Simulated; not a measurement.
# SiC: a line through an energy map, part 2 of 2

One line of a two-coordinate grid on SiC (F-43m, No. 216; 4 atoms in the cell): amplitude of mode 4 (365 cm⁻¹) is varied, at amplitude of mode 12 (830 cm⁻¹) = −0.099 Å.

DFT LDA, scalar-relativistic, plane waves, PAW. The steps go on from the part before.

## Step 7: Grid point (−0.012 Å, −0.099 Å)

The COD entry's cell or inner coordinates are ideal or old and differ from later refinements, so a difference from it is no clean test against experiment.

Contents of input.yaml:

```yaml
crystal:
  lattice:
    - [0.0, -2.1644105396, -2.1644105396]
    - [0.0, 2.1644105396, -2.1644105396]
    - [4.3288210792, 0.0, 0.0]
  atoms:
    - { symbol: Si, position: [0.5027721173, 0.5027721173, 0.5] }
    - { symbol: Si, position: [-0.0027721173, -0.0027721173, 0.0] }
    - { symbol: C, position: [0.0018766991, 0.4981233009, 0.2271300319] }
    - { symbol: C, position: [0.4981233009, 0.0018766991, 0.7728699681] }
basis:
  ecutwfc: 520.0
kpoints:
  mp_grid: { grid: [10, 10, 6] }
hamiltonian:
  xc: lda
  pseudopotentials: { kind: paw, paw: { folder: soft_1 } }
scf:
  occupations: { method: gaussian, width: 0.05 }
output:
  forces: true
  stress: true
  eigenvalues: true
```

Launch:

```bash
$ dft run input.yaml --threads 1 --pin off --max-ram 2048MiB --backend cpu --events-out ev --progress --plain --runs-dir out
```

The log of the run, cut to the lines that bear on the results:

```text
[...]
SCF converged after 8 iterations
Free energy (F): -1704.116059 eV
[...]
E sigma→0 (E₀):  -1704.116059 eV
Fermi energy:    10.168556 eV
[...]
--- Forces (eV/Å), atoms counted from 1 ---
  atom   1  Si     0.00000000     0.00000000     0.15865883
  atom   2  Si     0.00000000     0.00000000    -0.16948485
  atom   3  C      2.99016681     0.04163308     0.00541177
  atom   4  C     -2.99016681    -0.04163308     0.00541177
[...]
--- Stress (GPa, compression-positive) ---
       -0.511841      -0.188113       0.000000
       -0.188114       3.184098       0.000000
        0.000000       0.000000       3.175767
  P = ⅓ Tr σ = 1.9493 GPa (19.493 kbar)
--- Band table (eV; the first three rows and the last of 172) ---
  k-point 0: bands = ["-6.0013", "-0.7481", "1.6230", "6.1959", "6.1964", "9.2273", "9.5544", "9.5558", "11.1154", "13.7548", "15.8342", "16.7602"]
[...]
```

Wall time 4.4 s (1 thread of AMD EPYC 9R45 (Zen 5), shared host); peak memory 0.46 GiB.

That is 299 meV from the zero.

## Step 8: A run with other settings

input.yaml: that of step 7 with these lines changed.

```diff
@@ -17,7 +17,9 @@
   pseudopotentials: { kind: paw, paw: { folder: soft_1 } }
+  hubbard: { sites: [{ species: Si, l: p, u_eff: -5.0 }] }
 scf:
   occupations: { method: gaussian, width: 0.05 }
+  max_iter: 75
 output:
   forces: true
+  eigenvalues: true
   stress: true
-  eigenvalues: true
```

Launch:

```bash
$ dft run input.yaml --threads 1 --pin off --max-ram 2048MiB --backend cpu --events-out ev --progress --plain --runs-dir out
```

The log of the run, cut to the lines that bear on the results:

```text
Warning: <dir> the record states the generating functional pbe (its physics header spells it `PBE`), which answers neither for hamiltonian.xc's functional nor for the lda family's — results may be inconsistent (PPs are generated against a specific XC)
[...]
Warning: RAYON_NUM_THREADS=1 ignored (pool sized by the plan → 1); use --threads N
Si: projections on atomic orbitals take those of the free atom [Ne] 3s2 3p2, of charge +0.00 (hamiltonian.pseudopotentials.projection_atoms); the dataset's partial waves leave at most 4.7e-8 of an orbital's norm unspanned inside its sphere
C: projections on atomic orbitals take those of the free atom [He] 2s2 2p2, of charge +0.00 (hamiltonian.pseudopotentials.projection_atoms); the dataset's partial waves leave at most 3.5e-9 of an orbital's norm unspanned inside its sphere
[...]
[... 3 set-up lines as earlier in the session ...]
[...]
k-points: 172 of 600 (time reversal used)
[...]
SCF iter   1: F=—  HF=-1713.656641 eV  |F-HF|=—  |Δ(HF+E_count)|=         —  Δρ=1.30e-1  dr2=8.33e0  ethr=3.10e-3  ⟨swp⟩=6.1  Hψ=14738  notcnv=0
[...]
SCF iter   8: F=-1710.988578 eV  HF=-1710.988578 eV  |F-HF|=1.13e-9  |Δ(HF+E_count)|=   2.71e-8  Δρ=2.34e-6  dr2=1.96e-9  ethr=3.54e-10  ⟨swp⟩=2.8  Hψ=7666  notcnv=0
[...]
SCF converged after 8 iterations
Free energy (F): -1710.988578 eV
[...]
E sigma→0 (E₀):  -1710.988578 eV
Fermi energy:    9.897044 eV
[...]
--- Forces (eV/Å), atoms counted from 1 ---
  atom   1  Si     0.00000000     0.00000000     0.15786955
  atom   2  Si     0.00000000     0.00000000    -0.16808706
  atom   3  C      2.96953201     0.03429037     0.00510674
  atom   4  C     -2.96953201    -0.03429037     0.00510674
[...]
--- Stress (GPa, compression-positive) ---
        0.035299      -0.186420       0.000000
       -0.186420       3.710631       0.000000
        0.000000       0.000000       3.700187
  P = ⅓ Tr σ = 2.4820 GPa (24.820 kbar)
--- Band table (eV; the first three rows and the last of 172) ---
  k-point 0: bands = ["-6.0706", "-1.1780", "1.5808", "5.8424", "5.8430", "9.0095", "9.3573", "9.3587", "10.7905", "13.7530", "15.7223", "16.1523"]
[...]
Occupation matrices written to <dir>
```

Wall time 5.7 s (1 thread of AMD EPYC 9R45 (Zen 5), shared host); peak memory 0.52 GiB.

## Step 9: Can this result be trusted?

The run converged and reported no error, with warnings (pseudo functional mismatch). Its log warns: «<dir> the record states the generating functional pbe (its physics header spells it `PBE`) ...»

Look at the input: hamiltonian.hubbard.sites is [{species: Si, l: p, u_eff: -5.0}]. A U of this value distorts the shell's occupations and the levels near the Fermi energy.

To undo it: delete hamiltonian.hubbard.sites.

```
    run     ending                                        energy change  pressure (GPa)  gap (eV)  force (eV/Å)  cycles   time
 step 7  converged                                                    0             1.9      1.23          2.99       8  4.4 s
altered  converged  -1.72 eV/atom (U changed: no physical gain or loss)             2.5      1.08          2.97       8  5.7 s
```

Changing the Hubbard U moves the energy by -1.72 eV/atom, and the pressure goes from 1.9 to 2.5 GPa, the gap on the mesh goes from 1.23 to 1.08 eV and the largest force goes from 2.99 to 2.97 eV/Å. The U term adds an energy of its own, so the shift says nothing about which run is better.

## Step 10: Point (0.000 Å, −0.099 Å)

Contents of input.yaml:

```yaml
crystal:
  lattice:
    - [0.0, -2.1644105396, -2.1644105396]
    - [0.0, 2.1644105396, -2.1644105396]
    - [4.3288210792, 0.0, 0.0]
  atoms:
    - { symbol: Si, position: [0.5, 0.5, 0.5] }
    - { symbol: Si, position: [0.0, 0.0, 0.0] }
    - { symbol: C, position: [0.0, 0.5, 0.2271300319] }
    - { symbol: C, position: [0.5, 0.0, 0.7728699681] }
basis:
  ecutwfc: 520.0
kpoints:
  mp_grid: { grid: [10, 10, 6] }
hamiltonian:
  xc: lda
  pseudopotentials: { kind: paw, paw: { folder: soft_1 } }
scf:
  occupations: { method: gaussian, width: 0.05 }
output:
  forces: true
  stress: true
  eigenvalues: true
```

Launch:

```bash
$ dft run input.yaml --threads 1 --pin off --max-ram 2048MiB --backend cpu --events-out ev --progress --plain --runs-dir out
```

The log of the run, cut to the lines that bear on the results:

```text
Warning: <dir> the record states the generating functional pbe (its physics header spells it `PBE`), which answers neither for hamiltonian.xc's functional nor for the lda family's — results may be inconsistent (PPs are generated against a specific XC)
[...]
Warning: RAYON_NUM_THREADS=1 ignored (pool sized by the plan → 1); use --threads N
[...]
[... 4 set-up lines as earlier in the session ...]
[...]
Crystal: 4 atoms, lattice volume = 40.558 Å³
Basis set: ecut = 520 eV, 1061 PW (Γ)
Bands: 12, of which v1, the nominal top of the filled ones, is band 8 counted from 1 (7 counted from 0)
Symmetry: 8 space group operations
Space group: P-4m2 (ITA 115), of the structure as read, at distance tolerance 3.4e-5 Å
k-points: 84 of 600 (time reversal used)
[...]
SCF iter   1: F=—  HF=-1707.388135 eV  |F-HF|=—  |Δ(HF+E_count)|=         —  Δρ=1.43e-1  dr2=1.02e1  ethr=3.10e-3  ⟨swp⟩=6.1  Hψ=7233  notcnv=0
[...]
SCF iter   8: F=-1704.118366 eV  HF=-1704.118366 eV  |F-HF|=4.46e-11  |Δ(HF+E_count)|=   2.43e-9  Δρ=1.62e-6  dr2=3.81e-10  ethr=1.31e-10  ⟨swp⟩=2.1  Hψ=3560  notcnv=0
[...]
SCF converged after 8 iterations
Free energy (F): -1704.118366 eV
[...]
E sigma→0 (E₀):  -1704.118366 eV
Fermi energy:    10.168559 eV
[...]
--- Forces (eV/Å), atoms counted from 1 ---
  atom   1  Si     0.00000000     0.00000000    -0.00000000
  atom   2  Si     0.00000000     0.00000000    -0.00000000
  atom   3  C      2.99079029     0.00000000     0.00000000
  atom   4  C     -2.99079029    -0.00000000     0.00000000
[...]
--- Stress (GPa, compression-positive) ---
       -0.518148       0.000000      -0.000000
        0.000000       3.190250       0.000000
        0.000000       0.000000       3.190250
  P = ⅓ Tr σ = 1.9541 GPa (19.541 kbar)
--- Band table (eV; the first three rows and the last of 84) ---
  k-point 0: bands = ["-6.0013", "-0.7480", "1.6228", "6.1956", "6.1956", "9.2284", "9.5545", "9.5545", "11.1156", "13.7548", "15.8375", "16.7593"]
[...]
```

Wall time 2.1 s (1 thread of AMD EPYC 9R45 (Zen 5), shared host); peak memory 0.4 GiB.

That is 297 meV from the zero.

## Step 11: What came out

The summary covers parts 1 to 2.

```
amplitude of mode 4 (365 cm⁻¹), largest displacement (Å)  step  energy (meV)  slope (meV per Å)  pressure (GPa)  band gap on the k-mesh (eV)  largest force on an atom (eV/Å)
                                                  −0.060     3           355              −1918           1.836                        1.175                            2.983
                                                  −0.048     4           334              −1536           1.878                        1.194                            2.986
                                                  −0.036     5           318              −1153           1.911                        1.209                            2.988
                                                  −0.024     6           306               −769           1.935                        1.219                            2.989
                                                  −0.012     7           299               −385           1.949                        1.226                            2.990
                                                   0.000    10           297                  0           1.954                        1.228                            2.991
                                                   0.012     –           299                385           1.949                        1.226                            2.990
                                                   0.024     –           306                769           1.935                        1.219                            2.989
                                                   0.036     –           318               1153           1.911                        1.209                            2.988
                                                   0.048     –           334               1536           1.878                        1.194                            2.986
                                                   0.060     –           355               1918           1.836                        1.175                            2.983
```

Energies count from the relaxed high-symmetry cell. Rows without a step come from runs not printed here or follow by symmetry. Slopes come from the forces (and the stress, where the cell changes), not from differences of energies.

```
                                                                               run                                      outcome
step 8, run with hubbard.sites [{species: Si, l: p, u_eff: -5.0}] (against step 7)  converged, 8 SCF cycles; not a sound result
```

Along the line the energy is lowest at 0.000 Å, 297 meV from the zero. A fit to energies and slopes at the lowest point and its two neighbours puts the minimum at 0.0000 Å, with a curvature of about 32000 meV per Å². The highest point computed, at −0.060 Å, lies 58 meV above the lowest. This is one cut through a surface in two coordinates; the map's lowest point lies off it.
